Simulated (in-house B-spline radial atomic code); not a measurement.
**Mt⁴⁺: a fraction of an electron removed from 6d**

Aim: the energy of Mt⁴⁺ as a fraction of an electron is removed from 6d, to see how far it bends away from a straight line.

Method: scalar-relativistic (spin-free one-electron X2C) r2SCAN, spin-polarised, spherical fractional occupations, Fermi nucleus, basis-set limit. Code: in-house B-spline radial atomic code version 1.

## Step 1: What is computed

```
element       : meitnerium (Z = 109)
charge        : +4
electrons     : 105
configuration : [Rn] 5f14 6d5
Hamiltonian   : scalar-relativistic (X2C)
nucleus       : Fermi, rms radius 6.020 fm
```

Outer shells as boxes (Hund's rule):

[Rn] 5f14 6d5
```
[Rn] core
5f [↑↓][↑↓][↑↓][↑↓][↑↓][↑↓][↑↓]
6d [↑ ][↑ ][↑ ][↑ ][↑ ]
```

Where spins are not typed, each open shell is filled with up spins first.

## Step 2: The start, at fraction 0

Input settings:

```ini
Z = 109
electrons = 105.0
configuration = [Rn] 5f14 6d5
hamiltonian = x2c
method = r2scan
spin_polarised = True
nucleus = fermi
rms_radius = 6.019619753085271
mass_number = 277
atomic_mass = 277.153525
speed_of_light = 137.035999084
```

The program writes no log. Results of the run, from its result record (rounded, main fields):

```text
status: converged
scf [iteration, energy, orbital gradient]:
  - [1, -43680.1681847, 0.284]
  - [2, -43680.1940767, 0.00247]
  - [3, -43680.1941007, 0.00108]
  - [4, -43680.1941042, 0.000522]
  - [5, -43680.1941051, 4.86e-05]
  - [6, -43680.1941052, 1.67e-05]
  - [7, -43680.1941052, 2.52e-06]
  - [8, -43680.1941052, 1.5e-06]
  - [9, -43680.1941052, 1.15e-07]
energy [hartree]: {"total": -43680.1941052, "kinetic": 60562.3039928, "nuclear": -119223.212582, "coulomb": 15656.9470933, "xc": -676.232609574}
orbitals [hartree, bohr; first row names the columns]:
  - ["name", "occ", "eps", "<r>", "<r^2>", "<1/r>", "r_max"]
  - ["1s up", 1.0, -6526.0707, 0.0092897, 0.00013047, 215.28, 0.0045192]
  - ["1s down", 1.0, -6526.0717, 0.0092897, 0.00013047, 215.28, 0.0045192]
  - ["2s up", 1.0, -1312.2444, 0.042107, 0.0021824, 53.5, 0.035904]
  - ["2s down", 1.0, -1312.234, 0.042107, 0.0021824, 53.5, 0.035903]
  - ["2p up", 3.0, -1021.3242, 0.041885, 0.0021795, 31.56, 0.031838]
  - ["2p down", 3.0, -1021.3151, 0.041885, 0.0021795, 31.56, 0.031838]
  - ["3s up", 1.0, -350.77485, 0.11193, 0.014531, 18.047, 0.10441]
  - ["3s down", 1.0, -350.77376, 0.11193, 0.014531, 18.047, 0.10441]
  - ["3p up", 3.0, -272.39119, 0.11979, 0.016804, 12.369, 0.11083]
  - ["3p down", 3.0, -272.38978, 0.11979, 0.016804, 12.369, 0.11083]
  - ["3d up", 5.0, -215.52018, 0.11188, 0.01463, 10.707, 0.092379]
  - ["3d down", 5.0, -215.5144, 0.11188, 0.014631, 10.707, 0.092381]
  - ["4s up", 1.0, -99.959854, 0.24063, 0.065601, 7.4393, 0.23177]
  - ["4s down", 1.0, -99.953769, 0.24064, 0.065606, 7.4386, 0.23177]
  - ["4p up", 3.0, -74.35646, 0.26563, 0.08035, 5.5489, 0.2547]
  - ["4p down", 3.0, -74.352431, 0.26563, 0.08035, 5.5485, 0.25471]
  - ["4d up", 5.0, -52.938454, 0.27686, 0.088193, 4.8226, 0.25939]
  - ["4d down", 5.0, -52.932637, 0.27686, 0.088187, 4.8225, 0.25941]
  - ["5s up", 1.0, -26.2769, 0.48101, 0.2589, 3.3167, 0.4652]
  - ["5s down", 1.0, -26.25682, 0.48111, 0.25903, 3.3164, 0.46517]
  - ["5p up", 3.0, -17.835604, 0.54798, 0.33714, 2.5782, 0.52431]
  - ["5p down", 3.0, -17.819425, 0.54824, 0.33743, 2.5767, 0.52446]
  - ["4f up", 7.0, -33.612006, 0.26436, 0.080684, 4.4341, 0.21943]
  - ["4f down", 7.0, -33.605707, 0.26435, 0.080672, 4.4342, 0.21943]
  - ["5d up", 5.0, -10.2208, 0.62621, 0.44463, 2.1501, 0.58182]
  - ["5d down", 5.0, -10.208152, 0.62612, 0.44428, 2.1494, 0.58212]
  - ["6s up", 1.0, -5.7772101, 1.0086, 1.1347, 1.4126, 0.93921]
  - ["6s down", 1.0, -5.7183913, 0.99781, 1.1095, 1.432, 0.93499]
  - ["6p up", 3.0, -3.5903517, 1.2432, 1.7275, 1.0587, 1.1294]
  - ["6p down", 3.0, -3.4598824, 1.2211, 1.6667, 1.0831, 1.1171]
  - ["5f up", 7.0, -3.4779437, 0.77737, 0.70841, 1.6778, 0.65463]
  - ["5f down", 7.0, -3.4496496, 0.77024, 0.69278, 1.6886, 0.65426]
  - ["6d up", 5.0, -1.7645907, 1.6915, 3.2249, 0.75105, 1.4762]
sum_r [bohr^k]: {"-1": 1182.957, "1": 50.16281, "2": 48.26446}
```

It took 0.48 s on 1 thread, shared host.

Meta-GGA runs start from a PBE run whose iterations are not counted.

## Step 3: 0.02 electron removed from 6d

The settings differ from step 2 so:

```diff
@@ -1,4 +1,4 @@
 Z = 109
-electrons = 105.0
-configuration = [Rn] 5f14 6d5
+electrons = 104.98
+configuration = [Rn] 5f14 6d4.98
 hamiltonian = x2c
```

Main fields:

```text
status: converged
scf [iteration, energy, orbital gradient]:
  - [1, -43680.1328094, 0.284]
  - [2, -43680.1586954, 0.00249]
  - [3, -43680.1587193, 0.00108]
  - [4, -43680.1587228, 0.000522]
  - [5, -43680.1587237, 4.84e-05]
  - [6, -43680.1587238, 1.67e-05]
  - [7, -43680.1587238, 2.52e-06]
  - [8, -43680.1587238, 1.5e-06]
  - [9, -43680.1587238, 1.09e-07]
energy [hartree]: {"total": -43680.1587238, "kinetic": 60562.2719989, "nuclear": -119222.048547, "coulomb": 15655.8385426, "xc": -676.220718602}
orbitals [hartree, bohr; first row names the columns]:
  - ["name", "occ", "eps", "<r>"]
  - ["1s up", 1.0, -6526.0814, 0.0092897]
  - ["1s down", 1.0, -6526.0824, 0.0092897]
  - ["2s up", 1.0, -1312.2551, 0.042107]
  - ["2s down", 1.0, -1312.2447, 0.042107]
  - ["2p up", 3.0, -1021.3349, 0.041885]
  - ["2p down", 3.0, -1021.3258, 0.041885]
  - ["3s up", 1.0, -350.78552, 0.11193]
  - ["3s down", 1.0, -350.78444, 0.11193]
  - ["3p up", 3.0, -272.40187, 0.11979]
  - ["3p down", 3.0, -272.40046, 0.11979]
  - ["3d up", 5.0, -215.53086, 0.11188]
  - ["3d down", 5.0, -215.52509, 0.11188]
  - ["4s up", 1.0, -99.970494, 0.24063]
  - ["4s down", 1.0, -99.964423, 0.24064]
  - ["4p up", 3.0, -74.367099, 0.26563]
  - ["4p down", 3.0, -74.363079, 0.26563]
  - ["4d up", 5.0, -52.949089, 0.27686]
  - ["4d down", 5.0, -52.943286, 0.27686]
  - ["5s up", 1.0, -26.287473, 0.48101]
  - ["5s down", 1.0, -26.267439, 0.48111]
  - ["5p up", 3.0, -17.846171, 0.54798]
  - ["5p down", 3.0, -17.830028, 0.54823]
  - ["4f up", 7.0, -33.622639, 0.26436]
  - ["4f down", 7.0, -33.616354, 0.26435]
  - ["5d up", 5.0, -10.231361, 0.62621]
  - ["5d down", 5.0, -10.218741, 0.62611]
  - ["6s up", 1.0, -5.7875722, 1.0085]
  - ["6s down", 1.0, -5.7288839, 0.99779]
  - ["6p up", 3.0, -3.6003244, 1.243]
  - ["6p down", 3.0, -3.4701608, 1.221]
  - ["5f up", 7.0, -3.4884284, 0.77733]
  - ["5f down", 7.0, -3.4601962, 0.77022]
  - ["6d up", 4.98, -1.7735527, 1.6904]
sum_r [bohr^k]: {"-1": 1182.947, "1": 50.12172, "2": 48.17242}
energy_minus_base [hartree]: 0.0353813989
```

Wall time 0.38 s (1 thread, shared host).

energy_minus_base is the energy less that of the reference run.

## Step 4: 0.2 electron removed from 6d

The settings differ from step 3 so:

```diff
@@ -1,4 +1,4 @@
 Z = 109
-electrons = 104.98
-configuration = [Rn] 5f14 6d4.98
+electrons = 104.8
+configuration = [Rn] 5f14 6d4.8
 hamiltonian = x2c
```

Main fields:

```text
status: converged
scf [iteration, energy, orbital gradient]:
  - [1, -43679.8063405, 0.284]
  - [2, -43679.8321728, 0.0025]
  - [3, -43679.8321956, 0.00108]
  - [4, -43679.8321989, 0.000523]
  - [5, -43679.8321998, 4.73e-05]
  - [6, -43679.8321999, 1.63e-05]
  - [7, -43679.8321999, 2.54e-06]
  - [8, -43679.8321999, 1.5e-06]
  - [9, -43679.8321999, 1.07e-07]
energy [hartree]: {"total": -43679.8321999, "kinetic": 60561.9765548, "nuclear": -119211.502821, "coulomb": 15645.8071888, "xc": -676.113122885}
orbitals [hartree, bohr; first row names the columns]:
  - ["name", "occ", "eps", "<r>"]
  - ["1s up", 1.0, -6526.1785, 0.0092897]
  - ["1s down", 1.0, -6526.1794, 0.0092897]
  - ["2s up", 1.0, -1312.3523, 0.042107]
  - ["2s down", 1.0, -1312.3421, 0.042107]
  - ["2p up", 3.0, -1021.4321, 0.041885]
  - ["2p down", 3.0, -1021.4232, 0.041885]
  - ["3s up", 1.0, -350.88226, 0.11193]
  - ["3s down", 1.0, -350.8812, 0.11193]
  - ["3p up", 3.0, -272.49857, 0.11979]
  - ["3p down", 3.0, -272.49719, 0.11979]
  - ["3d up", 5.0, -215.62757, 0.11188]
  - ["3d down", 5.0, -215.62193, 0.11188]
  - ["4s up", 1.0, -100.06688, 0.24063]
  - ["4s down", 1.0, -100.06093, 0.24064]
  - ["4p up", 3.0, -74.463469, 0.26563]
  - ["4p down", 3.0, -74.459532, 0.26563]
  - ["4d up", 5.0, -53.045426, 0.27686]
  - ["4d down", 5.0, -53.039743, 0.27686]
  - ["5s up", 1.0, -26.383231, 0.481]
  - ["5s down", 1.0, -26.363614, 0.4811]
  - ["5p up", 3.0, -17.941865, 0.54798]
  - ["5p down", 3.0, -17.92606, 0.54823]
  - ["4f up", 7.0, -33.718948, 0.26436]
  - ["4f down", 7.0, -33.712793, 0.26435]
  - ["5d up", 5.0, -10.327002, 0.62619]
  - ["5d down", 5.0, -10.314636, 0.6261]
  - ["6s up", 1.0, -5.8813591, 1.008]
  - ["6s down", 1.0, -5.823878, 0.99754]
  - ["6p up", 3.0, -3.6905348, 1.241]
  - ["6p down", 3.0, -3.5631845, 1.2197]
  - ["5f up", 7.0, -3.583356, 0.77694]
  - ["5f down", 7.0, -3.5556971, 0.77001]
  - ["6d up", 4.8, -1.8546103, 1.6804]
sum_r [bohr^k]: {"-1": 1182.85, "1": 49.75445, "2": 47.35569}
energy_minus_base [hartree]: 0.361905317
```

Wall time 0.38 s (1 thread, shared host).

## Step 5: 0.29 electron removed from 6d

The settings differ from step 4 so:

```diff
@@ -1,4 +1,4 @@
 Z = 109
-electrons = 104.8
-configuration = [Rn] 5f14 6d4.8
+electrons = 104.71
+configuration = [Rn] 5f14 6d4.71
 hamiltonian = x2c
```

Main fields:

```text
status: converged
scf [iteration, energy, orbital gradient]:
  - [1, -43679.6376184, 0.284]
  - [2, -43679.6634239, 0.0025]
  - [3, -43679.6634463, 0.00108]
  - [4, -43679.6634496, 0.000523]
  - [5, -43679.6634505, 4.68e-05]
  - [6, -43679.6634505, 1.6e-05]
  - [7, -43679.6634505, 2.53e-06]
  - [8, -43679.6634505, 1.49e-06]
  - [9, -43679.6634505, 1.05e-07]
energy [hartree]: {"total": -43679.6634505, "kinetic": 60561.8237211, "nuclear": -119206.183507, "coulomb": 15640.7552835, "xc": -676.058947762}
orbitals [hartree, bohr; first row names the columns]:
  - ["name", "occ", "eps", "<r>"]
  - ["1s up", 1.0, -6526.2274, 0.0092897]
  - ["1s down", 1.0, -6526.2283, 0.0092897]
  - ["2s up", 1.0, -1312.4013, 0.042107]
  - ["2s down", 1.0, -1312.3912, 0.042107]
  - ["2p up", 3.0, -1021.4811, 0.041885]
  - ["2p down", 3.0, -1021.4723, 0.041885]
  - ["3s up", 1.0, -350.93106, 0.11193]
  - ["3s down", 1.0, -350.93, 0.11193]
  - ["3p up", 3.0, -272.54735, 0.11979]
  - ["3p down", 3.0, -272.54598, 0.11979]
  - ["3d up", 5.0, -215.67635, 0.11188]
  - ["3d down", 5.0, -215.67077, 0.11188]
  - ["4s up", 1.0, -100.11548, 0.24063]
  - ["4s down", 1.0, -100.1096, 0.24064]
  - ["4p up", 3.0, -74.512067, 0.26563]
  - ["4p down", 3.0, -74.508173, 0.26563]
  - ["4d up", 5.0, -53.094005, 0.27686]
  - ["4d down", 5.0, -53.088385, 0.27686]
  - ["5s up", 1.0, -26.431507, 0.481]
  - ["5s down", 1.0, -26.412106, 0.4811]
  - ["5p up", 3.0, -17.990108, 0.54798]
  - ["5p down", 3.0, -17.974478, 0.54823]
  - ["4f up", 7.0, -33.767514, 0.26436]
  - ["4f down", 7.0, -33.761427, 0.26435]
  - ["5d up", 5.0, -10.375214, 0.62619]
  - ["5d down", 5.0, -10.362981, 0.62609]
  - ["6s up", 1.0, -5.9286037, 1.0078]
  - ["6s down", 1.0, -5.8717485, 0.99741]
  - ["6p up", 3.0, -3.7359426, 1.24]
  - ["6p down", 3.0, -3.6100414, 1.219]
  - ["5f up", 7.0, -3.6311973, 0.77674]
  - ["5f down", 7.0, -3.603836, 0.7699]
  - ["6d up", 4.71, -1.8954041, 1.6755]
sum_r [bohr^k]: {"-1": 1182.801, "1": 49.57246, "2": 46.95496}
energy_minus_base [hartree]: 0.530654663
```

It took 0.38 s on 1 thread, shared host.

## Step 6: 0.39 electron removed from 6d

The settings differ from step 5 so:

```diff
@@ -1,4 +1,4 @@
 Z = 109
-electrons = 104.71
-configuration = [Rn] 5f14 6d4.71
+electrons = 104.61
+configuration = [Rn] 5f14 6d4.61
 hamiltonian = x2c
```

Main fields:

```text
status: converged
scf [iteration, energy, orbital gradient]:
  - [1, -43679.4458332, 0.284]
  - [2, -43679.4716092, 0.0025]
  - [3, -43679.4716312, 0.00108]
  - [4, -43679.4716343, 0.000523]
  - [5, -43679.4716352, 4.63e-05]
  - [6, -43679.4716352, 1.58e-05]
  - [7, -43679.4716352, 2.52e-06]
  - [8, -43679.4716352, 1.48e-06]
  - [9, -43679.4716352, 1.03e-07]
energy [hartree]: {"total": -43679.4716352, "kinetic": 60561.649884, "nuclear": -119200.237284, "coulomb": 15635.1142361, "xc": -675.998470941}
orbitals [hartree, bohr; first row names the columns]:
  - ["name", "occ", "eps", "<r>"]
  - ["1s up", 1.0, -6526.2821, 0.0092897]
  - ["1s down", 1.0, -6526.283, 0.0092897]
  - ["2s up", 1.0, -1312.456, 0.042107]
  - ["2s down", 1.0, -1312.4461, 0.042107]
  - ["2p up", 3.0, -1021.5359, 0.041885]
  - ["2p down", 3.0, -1021.5272, 0.041885]
  - ["3s up", 1.0, -350.98559, 0.11193]
  - ["3s down", 1.0, -350.98455, 0.11193]
  - ["3p up", 3.0, -272.60186, 0.11979]
  - ["3p down", 3.0, -272.60051, 0.11979]
  - ["3d up", 5.0, -215.73087, 0.11188]
  - ["3d down", 5.0, -215.72536, 0.11188]
  - ["4s up", 1.0, -100.1698, 0.24063]
  - ["4s down", 1.0, -100.164, 0.24064]
  - ["4p up", 3.0, -74.566382, 0.26563]
  - ["4p down", 3.0, -74.562538, 0.26563]
  - ["4d up", 5.0, -53.1483, 0.27686]
  - ["4d down", 5.0, -53.142751, 0.27686]
  - ["5s up", 1.0, -26.485453, 0.481]
  - ["5s down", 1.0, -26.4663, 0.4811]
  - ["5p up", 3.0, -18.044015, 0.54798]
  - ["5p down", 3.0, -18.028586, 0.54822]
  - ["4f up", 7.0, -33.821793, 0.26436]
  - ["4f down", 7.0, -33.815783, 0.26435]
  - ["5d up", 5.0, -10.429085, 0.62618]
  - ["5d down", 5.0, -10.417005, 0.62609]
  - ["6s up", 1.0, -5.9813676, 1.0075]
  - ["6s down", 1.0, -5.9252253, 0.99726]
  - ["6p up", 3.0, -3.7866275, 1.2389]
  - ["6p down", 3.0, -3.6623699, 1.2183]
  - ["5f up", 7.0, -3.6846448, 0.77651]
  - ["5f down", 7.0, -3.657623, 0.76978]
  - ["6d up", 4.61, -1.9409332, 1.6701]
sum_r [bohr^k]: {"-1": 1182.747, "1": 49.37151, "2": 46.51546}
energy_minus_base [hartree]: 0.722469935
```

It took 0.38 s on 1 thread, shared host.

## Step 7: 0.5 electron removed from 6d

The settings differ from step 6 so:

```diff
@@ -1,4 +1,4 @@
 Z = 109
-electrons = 104.61
-configuration = [Rn] 5f14 6d4.61
+electrons = 104.5
+configuration = [Rn] 5f14 6d4.5
 hamiltonian = x2c
```

Main fields:

```text
status: converged
scf [iteration, energy, orbital gradient]:
  - [1, -43679.2295981, 0.284]
  - [2, -43679.2553417, 0.0025]
  - [3, -43679.2553632, 0.00108]
  - [4, -43679.2553664, 0.000523]
  - [5, -43679.2553672, 4.58e-05]
  - [6, -43679.2553672, 1.55e-05]
  - [7, -43679.2553672, 2.49e-06]
  - [8, -43679.2553672, 1.46e-06]
  - [9, -43679.2553672, 1.01e-07]
energy [hartree]: {"total": -43679.2553672, "kinetic": 60561.4537494, "nuclear": -119193.653252, "coulomb": 15628.8757511, "xc": -675.931615847}
orbitals [hartree, bohr; first row names the columns]:
  - ["name", "occ", "eps", "<r>"]
  - ["1s up", 1.0, -6526.3427, 0.0092897]
  - ["1s down", 1.0, -6526.3435, 0.0092897]
  - ["2s up", 1.0, -1312.5167, 0.042107]
  - ["2s down", 1.0, -1312.5069, 0.042107]
  - ["2p up", 3.0, -1021.5965, 0.041885]
  - ["2p down", 3.0, -1021.588, 0.041885]
  - ["3s up", 1.0, -351.04598, 0.11193]
  - ["3s down", 1.0, -351.04495, 0.11193]
  - ["3p up", 3.0, -272.66222, 0.11979]
  - ["3p down", 3.0, -272.66089, 0.11979]
  - ["3d up", 5.0, -215.79124, 0.11188]
  - ["3d down", 5.0, -215.78581, 0.11188]
  - ["4s up", 1.0, -100.22994, 0.24063]
  - ["4s down", 1.0, -100.22422, 0.24064]
  - ["4p up", 3.0, -74.626511, 0.26563]
  - ["4p down", 3.0, -74.622723, 0.26563]
  - ["4d up", 5.0, -53.208406, 0.27686]
  - ["4d down", 5.0, -53.202938, 0.27686]
  - ["5s up", 1.0, -26.545162, 0.481]
  - ["5s down", 1.0, -26.526289, 0.4811]
  - ["5p up", 3.0, -18.103678, 0.54798]
  - ["5p down", 3.0, -18.088477, 0.54822]
  - ["4f up", 7.0, -33.881882, 0.26436]
  - ["4f down", 7.0, -33.875959, 0.26434]
  - ["5d up", 5.0, -10.488706, 0.62617]
  - ["5d down", 5.0, -10.4768, 0.62608]
  - ["6s up", 1.0, -6.0397314, 1.0071]
  - ["6s down", 1.0, -5.9843947, 0.99709]
  - ["6p up", 3.0, -3.8426579, 1.2377]
  - ["6p down", 3.0, -3.7202492, 1.2175]
  - ["5f up", 7.0, -3.7437861, 0.77625]
  - ["5f down", 7.0, -3.7171481, 0.76964]
  - ["6d up", 4.5, -1.9912573, 1.6642]
sum_r [bohr^k]: {"-1": 1182.686, "1": 49.15195, "2": 46.0388}
energy_minus_base [hartree]: 0.938737945
```

It took 0.38 s on 1 thread, shared host.

## Step 8: 0.54 electron removed from 6d

The settings differ from step 7 so:

```diff
@@ -1,4 +1,4 @@
 Z = 109
-electrons = 104.5
-configuration = [Rn] 5f14 6d4.5
+electrons = 104.46
+configuration = [Rn] 5f14 6d4.46
 hamiltonian = x2c
```

Main fields:

```text
status: converged
scf [iteration, energy, orbital gradient]:
  - [1, -43679.1495925, 0.284]
  - [2, -43679.1753243, 0.0025]
  - [3, -43679.1753457, 0.00108]
  - [4, -43679.1753488, 0.000523]
  - [5, -43679.1753497, 4.56e-05]
  - [6, -43679.1753497, 1.54e-05]
  - [7, -43679.1753497, 2.48e-06]
  - [8, -43679.1753497, 1.45e-06]
  - [9, -43679.1753497, 9.97e-08]
energy [hartree]: {"total": -43679.1753497, "kinetic": 60561.3811463, "nuclear": -119191.24793, "coulomb": 15626.5986553, "xc": -675.907221704}
orbitals [hartree, bohr; first row names the columns]:
  - ["name", "occ", "eps", "<r>"]
  - ["1s up", 1.0, -6526.3648, 0.0092897]
  - ["1s down", 1.0, -6526.3657, 0.0092897]
  - ["2s up", 1.0, -1312.5388, 0.042107]
  - ["2s down", 1.0, -1312.5291, 0.042107]
  - ["2p up", 3.0, -1021.6187, 0.041885]
  - ["2p down", 3.0, -1021.6102, 0.041885]
  - ["3s up", 1.0, -351.06803, 0.11193]
  - ["3s down", 1.0, -351.06701, 0.11193]
  - ["3p up", 3.0, -272.68427, 0.11979]
  - ["3p down", 3.0, -272.68295, 0.11979]
  - ["3d up", 5.0, -215.81329, 0.11188]
  - ["3d down", 5.0, -215.80789, 0.11188]
  - ["4s up", 1.0, -100.25191, 0.24063]
  - ["4s down", 1.0, -100.24622, 0.24064]
  - ["4p up", 3.0, -74.648474, 0.26563]
  - ["4p down", 3.0, -74.644707, 0.26563]
  - ["4d up", 5.0, -53.230361, 0.27686]
  - ["4d down", 5.0, -53.224923, 0.27685]
  - ["5s up", 1.0, -26.566969, 0.481]
  - ["5s down", 1.0, -26.5482, 0.4811]
  - ["5p up", 3.0, -18.125468, 0.54798]
  - ["5p down", 3.0, -18.110351, 0.54822]
  - ["4f up", 7.0, -33.90383, 0.26436]
  - ["4f down", 7.0, -33.89794, 0.26434]
  - ["5d up", 5.0, -10.51048, 0.62616]
  - ["5d down", 5.0, -10.498639, 0.62607]
  - ["6s up", 1.0, -6.0610377, 1.007]
  - ["6s down", 1.0, -6.0059994, 0.99703]
  - ["6p up", 3.0, -3.8631036, 1.2373]
  - ["6p down", 3.0, -3.7413779, 1.2172]
  - ["5f up", 7.0, -3.7653818, 0.77616]
  - ["5f down", 7.0, -3.7388861, 0.76959]
  - ["6d up", 4.46, -2.009619, 1.6621]
sum_r [bohr^k]: {"-1": 1182.664, "1": 49.07249, "2": 45.86718}
energy_minus_base [hartree]: 1.0187555
```

Run time: 0.38 s. Hardware: 1 thread, shared host.

(Continued in part 2 of 2.)
